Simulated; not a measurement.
# MoN(NH2)3 (MoN₄H₆): single points with varied inputs

Aim: run MoN(NH2)3 (MoN₄H₆) under a spread of inputs, and see what each costs and gives.

Computed with an electronic-structure code, Gaussian basis. Level: the settings change from run to run.

4 further runs of the same task are left out: 1 for a known fault of the program, 3 set aside as unsound or not needed.

## 1. The molecule

An earlier PBE-D4/def2-SVP relaxation fixed the geometry. Mo takes a core potential in def2 sets; no spin-orbit term is included.

11 atoms, charge 0, spin multiplicity 1.

Atoms are counted from 1 here; the program's logs count them from 0.

Bond lengths: Mo1–N2 1.649 Å, Mo1–N3 1.959 Å, Mo1–N6 1.959 Å, Mo1–N9 1.959 Å, N3–H4 1.024 Å, N3–H5 1.026 Å, N6–H7 1.026 Å, N6–H8 1.024 Å, N9–H10 1.026 Å, N9–H11 1.024 Å. Angles: N2–Mo1–N3 104.7°, N2–Mo1–N6 104.7°, N2–Mo1–N9 104.7°, N3–Mo1–N6 113.8°, N3–Mo1–N9 113.8°, N6–Mo1–N9 113.8°, Mo1–N3–H4 125.3°, Mo1–N3–H5 124.8°, H4–N3–H5 109.9°, Mo1–N6–H7 124.8°, Mo1–N6–H8 125.3°, H7–N6–H8 109.9°, Mo1–N9–H10 124.8°, Mo1–N9–H11 125.3°, H10–N9–H11 109.9°.

## 2. r2SCAN50/def2-SVP

Set apart from the defaults: charge +1, multiplicity 2, restricted open-shell orbitals, D4 dispersion.

The input, in.yaml:

```yaml
crystal:
  periodic: [false, false, false]
  atoms:
    - {symbol: Mo, position_ang: [0.001393, 0.002794, 0.340370]}
    - {symbol: N, position_ang: [0.007202, 0.017850, 1.989140]}
    - {symbol: N, position_ang: [1.893564, -0.031334, -0.164069]}
    - {symbol: H, position_ang: [2.680176, -0.038490, 0.490732]}
    - {symbol: H, position_ang: [2.242356, -0.044267, -1.128607]}
    - {symbol: N, position_ang: [-0.921868, 1.653749, -0.167732]}
    - {symbol: H, position_ang: [-1.097150, 1.953498, -1.132906]}
    - {symbol: H, position_ang: [-1.300496, 2.344662, 0.485614]}
    - {symbol: N, position_ang: [-0.973331, -1.626898, -0.139185]}
    - {symbol: H, position_ang: [-1.158902, -1.937064, -1.099146]}
    - {symbol: H, position_ang: [-1.372943, -2.294500, 0.525788]}
basis:
  gaussian: {orbitals: def2-SVP}
total_charge: 1
magnetization: {spin_polarized: false, initial_magnetization: 1}
hamiltonian: {xc: {name: r2SCAN50}, dispersion: d4}
scf: {omitted_lower_state_checks: [starts]}
output: {forces: true}
```

On the command line:

```console
dft run in.yaml --threads 2 --pin off --events-out ev --progress --plain --max-ram 4352MiB
```

What it wrote:

```text
Functional definition: r2SCAN50
  name "r2SCAN50"
  cite "Bursch, Neugebauer, Ehlert & Grimme, J. Chem. Phys. 156, 134105 (2022) doi:10.1063/5.0086040"
  cite "Furness, Kaplan, Ning, Perdew & Sun, J. Phys. Chem. Lett. 11, 8208 (2020) doi:10.1021/acs.jpclett.0c02405"
  cite "Furness, Kaplan, Ning, Perdew & Sun, J. Phys. Chem. Lett. 11, 9248 (2020) doi:10.1021/acs.jpclett.0c03077"
  parent r2scan
  parameter a = 0.5
  parameter k0 = 0.174
  parameter k1 = 0.065
  parameter a1 = 4.9479
  exchange = (1 - a)*r2scan_x(k0 = k0, k1 = k1, a1 = a1) + a*exact_x
  correlation = r2scan_c
these checks for a lower state are left out or cut short: starts
1210 factors; integrals over basis functions are off by at most 1.4e-3 eV
mean field evaluation 1: about -7880.3943 eV, gradient 8.3e1 eV
mean field evaluation 2: about -7880.5489 eV, gradient 8.3e1 eV
mean field evaluation 4: about -7889.0612 eV, gradient 4.9e1 eV
mean field evaluation 8: about -7894.1829 eV, gradient 5.4e-1 eV
mean field evaluation 16: about -7894.2097 eV, gradient 5.2e-3 eV
mean field -7894.29960927 eV, -290.1101596921 hartree, gradient 2.3e-5 eV, S^2 0.750000; 0 other end points of the search recorded, 0 dependent functions left out
the calculation of the forces begins
reference -7894.29963145 eV, -290.1101605075 hartree; 24, 23 occupied and 93, 94 virtual orbitals, 1210 factors
Total energy: -7894.37831372 eV, -290.1130520274 hartree
Atom 0 at     0.001393     0.002794     0.340370 Å, force    -5.109678     0.123367     4.036908 eV/Å
Atom 1 at     0.007202     0.017850     1.989140 Å, force     0.039504    -0.041655    -4.133417 eV/Å
Atom 2 at     1.893564    -0.031334    -0.164069 Å, force     2.856228    -0.051102    -0.844032 eV/Å
Atom 3 at     2.680176    -0.038490     0.490732 Å, force    -0.069893    -0.000583    -0.162984 eV/Å
Atom 4 at     2.242356    -0.044267    -1.128607 Å, force     0.033161     0.001278     0.284335 eV/Å
Atom 5 at    -0.921868     1.653749    -0.167732 Å, force     1.049497    -0.415445     0.166265 eV/Å
Atom 6 at    -1.097150     1.953498    -1.132906 Å, force    -0.095841    -0.320307     0.550101 eV/Å
Atom 7 at    -1.300496     2.344662     0.485614 Å, force     0.154395    -0.431340    -0.297518 eV/Å
Atom 8 at    -0.973331    -1.626898    -0.139185 Å, force     1.060141     0.382895     0.159682 eV/Å
Atom 9 at    -1.158902    -1.937064    -1.099146 Å, force    -0.084291     0.331642     0.545271 eV/Å
Atom 10 at    -1.372943    -2.294500     0.525788 Å, force     0.166777     0.421250    -0.304611 eV/Å
Dipole moment:     0.643567    -0.019661    -1.076878 e Å
Checks for a lower state left out: starts
```

Run time: 8 s. Hardware: 2 threads of Intel Xeon 6975P-C, shared host.

Largest force 6.513 eV/Å.

## 3. wB97X-V/def2-mTZVP

Set apart from the defaults: atoms shaken by 0.03 Å, the search for lower states set to full.

The input, in.yaml:

```yaml
crystal:
  periodic: [false, false, false]
  atoms:
    - {symbol: Mo, position_ang: [0.048233, -0.035231, 0.323976]}
    - {symbol: N, position_ang: [0.005651, -0.015304, 1.960457]}
    - {symbol: N, position_ang: [1.871759, -0.033865, -0.137449]}
    - {symbol: H, position_ang: [2.651567, -0.114212, 0.406641]}
    - {symbol: H, position_ang: [2.241390, -0.080892, -1.123371]}
    - {symbol: N, position_ang: [-0.921744, 1.642722, -0.167131]}
    - {symbol: H, position_ang: [-1.085588, 1.998904, -1.144929]}
    - {symbol: H, position_ang: [-1.247548, 2.380951, 0.513019]}
    - {symbol: N, position_ang: [-0.933214, -1.606538, -0.125078]}
    - {symbol: H, position_ang: [-1.137066, -1.931085, -1.120274]}
    - {symbol: H, position_ang: [-1.405806, -2.321002, 0.543477]}
basis:
  gaussian: {orbitals: def2-mTZVP}
hamiltonian: {xc: {name: wB97X-V}}
scf: {lower_state_search: full}
```

The command is unchanged.

What it wrote:

```text
Functional definition: wB97X-V
  name "wB97X-V"
  cite "Mardirossian & Head-Gordon, Phys. Chem. Chem. Phys. 16, 9904 (2014) doi:10.1039/C3CP54374A"
  cite "Becke, J. Chem. Phys. 107, 8554 (1997) doi:10.1063/1.475007"
  cite "Vydrov & Van Voorhis, J. Chem. Phys. 133, 244103 (2010) doi:10.1063/1.3521275"
  parameter omega = 0.3/bohr
  parameter cx = 0.167
  parameter cx1 = 0.603
  parameter cx2 = 1.194
  parameter css0 = 0.556
  parameter css1 = -0.257
  parameter cos0 = 1.219
  parameter cos1 = -1.850
  parameter b = 6.0
  parameter c = 0.01
  exchange = spin_sum(e_x_unif_sr(omega)*poly(b97_u_x, 1 - cx, cx1, cx2)) + cx*exact_x_sr(omega) + exact_x_lr(omega)
  correlation = spin_sum(e_c_pw_same_spin*poly(b97_u_same, css0, css1))
      + integral(e_c_pw_opposite_spin*poly(b97_u_opposite, cos0, cos1)) + vv10(b, c)
1167 factors; their error is unknown
336 factors; integrals over basis functions are off by at most 9.5e-6 eV
mean field evaluation 1: about -7897.0432 eV, gradient 9.7e1 eV
mean field evaluation 2: about -7856.6577 eV, gradient 1.8e2 eV
mean field evaluation 4: about -7913.6287 eV, gradient 1.0e1 eV
mean field evaluation 8: about -7913.8256 eV, gradient 1.9e-1 eV
mean field evaluation 16: about -7913.8612 eV, gradient 4.0e-4 eV
mean field evaluation 32: about -7913.8171 eV, gradient 8.4e-1 eV
mean field evaluation 64: about -7913.8612 eV, gradient 4.4e-4 eV
mean field -7913.86118240 eV, -290.8290342453 hartree, gradient 3.1e-5 eV, S^2 0.000000; 3 other end points of the search recorded, 0 dependent functions left out
reference -7913.86117873 eV, -290.8290341105 hartree; 24, 24 occupied and 103, 103 virtual orbitals, 1167 factors
Total energy: -7913.86117873 eV, -290.8290341105 hartree
```

Wall time 14 s (2 threads of Intel Xeon 6975P-C, shared host).

## 4. revPBE/def2-SVP

The input, in.yaml:

```yaml
crystal:
  periodic: [false, false, false]
  atoms:
    - {symbol: Mo, position_ang: [0.001393, 0.002794, 0.340370]}
    - {symbol: N, position_ang: [0.007202, 0.017850, 1.989140]}
    - {symbol: N, position_ang: [1.893564, -0.031334, -0.164069]}
    - {symbol: H, position_ang: [2.680176, -0.038490, 0.490732]}
    - {symbol: H, position_ang: [2.242356, -0.044267, -1.128607]}
    - {symbol: N, position_ang: [-0.921868, 1.653749, -0.167732]}
    - {symbol: H, position_ang: [-1.097150, 1.953498, -1.132906]}
    - {symbol: H, position_ang: [-1.300496, 2.344662, 0.485614]}
    - {symbol: N, position_ang: [-0.973331, -1.626898, -0.139185]}
    - {symbol: H, position_ang: [-1.158902, -1.937064, -1.099146]}
    - {symbol: H, position_ang: [-1.372943, -2.294500, 0.525788]}
basis:
  gaussian: {orbitals: def2-SVP}
hamiltonian: {xc: {name: revPBE}}
scf: {omitted_lower_state_checks: [starts]}
```

The command is unchanged.

What it wrote:

```text
Functional definition: revPBE
  name "revPBE"
  cite "Zhang & Yang, Phys. Rev. Lett. 80, 890 (1998) doi:10.1103/PhysRevLett.80.890"
  cite "Perdew, Burke & Ernzerhof, Phys. Rev. Lett. 77, 3865 (1996) doi:10.1103/PhysRevLett.77.3865"
  parameter kappa = 1.245
  parameter beta = 0.06672455060314922
  exchange = pbe_x(kappa = kappa, mu = beta*pi^2/3)
  correlation = pbe_c(beta = beta)
these checks for a lower state are left out or cut short: starts
1339 factors; their error is unknown
mean field evaluation 1: about -7884.1567 eV, gradient 1.2e2 eV
mean field evaluation 2: about -7665.3242 eV, gradient 2.9e2 eV
mean field evaluation 4: about -7908.1116 eV, gradient 4.2e1 eV
mean field evaluation 8: about -7911.8695 eV, gradient 3.1e0 eV
mean field evaluation 16: about -7911.8296 eV, gradient 3.4e-3 eV
mean field -7911.82962211 eV, -290.7543757818 hartree, gradient 2.0e-5 eV, S^2 0.000000; 0 other end points of the search recorded, 0 dependent functions left out
reference -7911.82971761 eV, -290.7543792913 hartree; 24, 24 occupied and 93, 93 virtual orbitals, 1339 factors
Total energy: -7911.82971761 eV, -290.7543792913 hartree
Checks for a lower state left out: starts
```

Wall time 1.4 s (2 threads of Intel Xeon 6975P-C, shared host).

## 5. revPBE/def2-SVP

Options: coordinates scaled by 0.96, D3(BJ) with three-body dispersion.

The input, in.yaml:

```yaml
crystal:
  periodic: [false, false, false]
  atoms:
    - {symbol: Mo, position_ang: [0.001338, 0.002683, 0.326756]}
    - {symbol: N, position_ang: [0.006914, 0.017136, 1.909574]}
    - {symbol: N, position_ang: [1.817821, -0.030081, -0.157506]}
    - {symbol: H, position_ang: [2.572969, -0.036950, 0.471103]}
    - {symbol: H, position_ang: [2.152661, -0.042496, -1.083463]}
    - {symbol: N, position_ang: [-0.884993, 1.587599, -0.161023]}
    - {symbol: H, position_ang: [-1.053264, 1.875358, -1.087590]}
    - {symbol: H, position_ang: [-1.248476, 2.250875, 0.466190]}
    - {symbol: N, position_ang: [-0.934398, -1.561822, -0.133617]}
    - {symbol: H, position_ang: [-1.112546, -1.859581, -1.055180]}
    - {symbol: H, position_ang: [-1.318026, -2.202720, 0.504757]}
basis:
  gaussian: {orbitals: def2-SVP}
hamiltonian: {xc: {name: revPBE}, dispersion: d3bjatm}
output: {forces: true}
```

The command is unchanged.

What it wrote:

```text
Functional definition: revPBE
  name "revPBE"
  cite "Zhang & Yang, Phys. Rev. Lett. 80, 890 (1998) doi:10.1103/PhysRevLett.80.890"
  cite "Perdew, Burke & Ernzerhof, Phys. Rev. Lett. 77, 3865 (1996) doi:10.1103/PhysRevLett.77.3865"
  parameter kappa = 1.245
  parameter beta = 0.06672455060314922
  exchange = pbe_x(kappa = kappa, mu = beta*pi^2/3)
  correlation = pbe_c(beta = beta)
1339 factors; their error is unknown
mean field evaluation 1: about -7884.1301 eV, gradient 1.2e2 eV
mean field evaluation 2: about -7713.8861 eV, gradient 2.7e2 eV
mean field evaluation 4: about -7908.2511 eV, gradient 3.8e1 eV
mean field evaluation 8: about -7911.1387 eV, gradient 1.0e0 eV
mean field evaluation 16: about -7911.0849 eV, gradient 5.0e-3 eV
mean field -7911.08492961 eV, -290.7270088373 hartree, gradient 3.3e-6 eV, S^2 0.000000; 0 other end points of the search recorded, 0 dependent functions left out
the calculation of the forces begins
reference -7911.08502534 eV, -290.7270123552 hartree; 24, 24 occupied and 93, 93 virtual orbitals, 1339 factors
Total energy: -7911.74873309 eV, -290.7514031651 hartree
Atom 0 at     0.001338     0.002683     0.326756 Å, force    -0.015328    -0.020767    -2.968308 eV/Å
Atom 1 at     0.006914     0.017136     1.909574 Å, force     0.021068     0.041813     5.056857 eV/Å
Atom 2 at     1.817821    -0.030081    -0.157506 Å, force     0.357565    -0.006877    -0.108340 eV/Å
Atom 3 at     2.572969    -0.036950     0.471103 Å, force     1.562352    -0.013482     1.289563 eV/Å
Atom 4 at     2.152661    -0.042496    -1.083463 Å, force     0.671794    -0.026408    -1.886159 eV/Å
Atom 5 at    -0.884993     1.587599    -0.161023 Å, force    -0.172769     0.308537    -0.110714 eV/Å
Atom 6 at    -1.053264     1.875358    -1.087590 Å, force    -0.337812     0.577459    -1.888129 eV/Å
Atom 7 at    -1.248476     2.250875     0.466190 Å, force    -0.751981     1.371558     1.286623 eV/Å
Atom 8 at    -0.934398    -1.561822    -0.133617 Å, force    -0.183831    -0.307875    -0.104168 eV/Å
Atom 9 at    -1.112546    -1.859581    -1.055180 Å, force    -0.356487    -0.598543    -1.877199 eV/Å
Atom 10 at    -1.318026    -2.202720     0.504757 Å, force    -0.794572    -1.325414     1.309973 eV/Å
Dipole moment:    -0.003051    -0.006972    -0.808240 e Å
```

It took 1.7 s on 2 threads of Intel Xeon 6975P-C, shared host.

Largest force 5.057 eV/Å, dipole 3.88 D.

## 6. wB97/def2-SVP

Set apart from the defaults: atoms shaken by 0.15 Å, a grid of angular degree 23, the search for lower states set to light.

The input, in.yaml:

```yaml
crystal:
  periodic: [false, false, false]
  atoms:
    - {symbol: Mo, position_ang: [-0.167536, 0.250463, 0.372879]}
    - {symbol: N, position_ang: [0.108018, -0.014332, 2.012478]}
    - {symbol: N, position_ang: [2.167387, 0.257821, -0.135213]}
    - {symbol: H, position_ang: [2.735042, -0.036248, 0.181916]}
    - {symbol: H, position_ang: [2.019200, 0.033778, -1.326569]}
    - {symbol: N, position_ang: [-0.716827, 1.517700, -0.130024]}
    - {symbol: H, position_ang: [-1.144516, 2.186469, -1.168155]}
    - {symbol: H, position_ang: [-1.070467, 2.368360, 0.480441]}
    - {symbol: N, position_ang: [-1.096324, -1.565278, -0.103581]}
    - {symbol: H, position_ang: [-1.351375, -2.061065, -1.238302]}
    - {symbol: H, position_ang: [-1.311084, -2.143279, 0.346380]}
basis:
  gaussian: {orbitals: def2-SVP, final_grid: {core_spheres: 8, valence_spheres: 7, degree: 23}}
hamiltonian: {xc: {name: wB97}}
scf: {lower_state_search: light}
output: {forces: true}
```

The command is unchanged.

What it wrote:

```text
Functional definition: wB97
  name "wB97"
  cite "Chai & Head-Gordon, J. Chem. Phys. 128, 084106 (2008) doi:10.1063/1.2834918"
  cite "Becke, J. Chem. Phys. 107, 8554 (1997) doi:10.1063/1.475007"
  parameter omega = 0.4/bohr
  parameter cx1 = 1.13116
  parameter cx2 = -2.74915
  parameter cx3 = 12.0900
  parameter cx4 = -5.71642
  parameter css1 = -2.55352
  parameter css2 = 11.8926
  parameter css3 = -26.9452
  parameter css4 = 17.0927
  parameter cos1 = 3.99051
  parameter cos2 = -17.0066
  parameter cos3 = 1.07292
  parameter cos4 = 8.88211
  # The coefficients of nought are those of the uniform gas.
  exchange = spin_sum(e_x_unif_sr(omega)*poly(b97_u_x, 1, cx1, cx2, cx3, cx4)) + exact_x_lr(omega)
  correlation = spin_sum(e_c_pw_same_spin*poly(b97_u_same, 1, css1, css2, css3, css4))
      + integral(e_c_pw_opposite_spin*poly(b97_u_opposite, 1, cos1, cos2, cos3, cos4))
1339 factors; their error is unknown
415 factors; integrals over basis functions are off by at most 2.5e-5 eV
mean field evaluation 1: about -7870.0341 eV, gradient 9.8e1 eV
mean field evaluation 2: about -7802.8385 eV, gradient 2.0e2 eV
mean field evaluation 4: about -7890.8977 eV, gradient 1.3e1 eV
mean field evaluation 8: about -7891.2587 eV, gradient 2.4e-1 eV
mean field evaluation 16: about -7891.1947 eV, gradient 2.0e-3 eV
mean field -7891.19465739 eV, -289.9960548152 hartree, gradient 5.0e-5 eV, S^2 0.000000; 0 other end points of the search recorded, 0 dependent functions left out
the calculation of the forces begins
reference -7891.19463677 eV, -289.9960540576 hartree; 24, 24 occupied and 93, 93 virtual orbitals, 1339 factors
Total energy: -7891.19463677 eV, -289.9960540576 hartree
Atom 0 at    -0.167536     0.250463     0.372879 Å, force    18.292861   -34.935881    11.418059 eV/Å
Atom 1 at     0.108018    -0.014332     2.012478 Å, force    -2.028459     2.574858    -2.370416 eV/Å
Atom 2 at     2.167387     0.257821    -0.135213 Å, force   -37.606158    17.027121   -23.163133 eV/Å
Atom 3 at     2.735042    -0.036248     0.181916 Å, force    32.155604   -17.381094    17.935197 eV/Å
Atom 4 at     2.019200     0.033778    -1.326569 Å, force     1.567575     0.700991     5.053184 eV/Å
Atom 5 at    -0.716827     1.517700    -0.130024 Å, force   -15.974084    34.518044   -11.744703 eV/Å
Atom 6 at    -1.144516     2.186469    -1.168155 Å, force     1.924895    -3.284869     3.287026 eV/Å
Atom 7 at    -1.070467     2.368360     0.480441 Å, force     0.974410    -1.634240    -0.644466 eV/Å
Atom 8 at    -1.096324    -1.565278    -0.103581 Å, force     7.260317    20.816304   -21.651301 eV/Å
Atom 9 at    -1.351375    -2.061065    -1.238302 Å, force     1.117689     2.611387     4.674227 eV/Å
Atom 10 at    -1.311084    -2.143279     0.346380 Å, force    -7.684650   -21.012621    17.206324 eV/Å
Dipole moment:    -0.938401     0.652065    -0.981177 e Å
```

Wall time 1.7 s (2 threads of Intel Xeon 6975P-C, shared host).

Largest force 47.336 eV/Å, dipole 7.23 D.

## 7. revPBE0/def2-mTZVP

Options: D3(BJ) dispersion, relativity set to scalar.

The input, in.yaml:

```yaml
crystal:
  periodic: [false, false, false]
  atoms:
    - {symbol: Mo, position_ang: [0.001393, 0.002794, 0.340370]}
    - {symbol: N, position_ang: [0.007202, 0.017850, 1.989140]}
    - {symbol: N, position_ang: [1.893564, -0.031334, -0.164069]}
    - {symbol: H, position_ang: [2.680176, -0.038490, 0.490732]}
    - {symbol: H, position_ang: [2.242356, -0.044267, -1.128607]}
    - {symbol: N, position_ang: [-0.921868, 1.653749, -0.167732]}
    - {symbol: H, position_ang: [-1.097150, 1.953498, -1.132906]}
    - {symbol: H, position_ang: [-1.300496, 2.344662, 0.485614]}
    - {symbol: N, position_ang: [-0.973331, -1.626898, -0.139185]}
    - {symbol: H, position_ang: [-1.158902, -1.937064, -1.099146]}
    - {symbol: H, position_ang: [-1.372943, -2.294500, 0.525788]}
basis:
  gaussian: {orbitals: def2-mTZVP}
hamiltonian: {xc: {name: revPBE0}, dispersion: d3bj, pseudopotentials: {relativity: scalar}}
output: {forces: true}
```

Launched as before.

What it wrote:

```text
Functional definition: revPBE0
  name "revPBE0"
  cite "Zhang & Yang, Phys. Rev. Lett. 80, 890 (1998) doi:10.1103/PhysRevLett.80.890"
  cite "Adamo & Barone, J. Chem. Phys. 110, 6158 (1999) doi:10.1063/1.478522"
  cite "Perdew, Burke & Ernzerhof, Phys. Rev. Lett. 77, 3865 (1996) doi:10.1103/PhysRevLett.77.3865"
  parameter a = 0.25
  parameter kappa = 1.245
  parameter beta = 0.06672455060314922
  exchange = (1 - a)*pbe_x(kappa = kappa, mu = beta*pi^2/3) + a*exact_x
  correlation = pbe_c(beta = beta)
1214 factors; integrals over basis functions are off by at most 1.1e-3 eV
mean field evaluation 1: about -7893.9644 eV, gradient 1.2e2 eV
mean field evaluation 2: about -7767.6359 eV, gradient 2.7e2 eV
mean field evaluation 4: about -7915.8871 eV, gradient 3.2e1 eV
mean field evaluation 8: about -7917.9101 eV, gradient 1.3e0 eV
mean field evaluation 16: about -7918.1113 eV, gradient 3.9e-4 eV
mean field -7918.11130094 eV, -290.9852232210 hartree, gradient 1.6e-5 eV, S^2 0.000000; 0 other end points of the search recorded, 0 dependent functions left out
the calculation of the forces begins
reference -7918.11137406 eV, -290.9852259080 hartree; 24, 24 occupied and 103, 103 virtual orbitals, 1214 factors
Total energy: -7918.67924179 eV, -291.0060946621 hartree
Relativity: scalar
Atom 0 at     0.001393     0.002794     0.340370 Å, force    -0.002485     0.012228     0.644708 eV/Å
Atom 1 at     0.007202     0.017850     1.989140 Å, force     0.000157    -0.010526    -0.743601 eV/Å
Atom 2 at     1.893564    -0.031334    -0.164069 Å, force     0.665764    -0.011175    -0.130003 eV/Å
Atom 3 at     2.680176    -0.038490     0.490732 Å, force    -0.477542     0.005482    -0.358567 eV/Å
Atom 4 at     2.242356    -0.044267    -1.128607 Å, force    -0.225732     0.006603     0.522533 eV/Å
Atom 5 at    -0.921868     1.653749    -0.167732 Å, force    -0.322959     0.578608    -0.132712 eV/Å
Atom 6 at    -1.097150     1.953498    -1.132906 Å, force     0.112846    -0.194323     0.522372 eV/Å
Atom 7 at    -1.300496     2.344662     0.485614 Å, force     0.230243    -0.419858    -0.357660 eV/Å
Atom 8 at    -0.973331    -1.626898    -0.139185 Å, force    -0.342696    -0.572397    -0.122179 eV/Å
Atom 9 at    -1.158902    -1.937064    -1.099146 Å, force     0.120266     0.198888     0.519670 eV/Å
Atom 10 at    -1.372943    -2.294500     0.525788 Å, force     0.242138     0.406469    -0.364561 eV/Å
Dipole moment:    -0.002931    -0.006680    -0.776455 e Å
```

Wall time 2.7 s (2 threads of Intel Xeon 6975P-C, shared host).

Largest force 0.744 eV/Å, dipole 3.73 D.

[end of part 1 of 2]
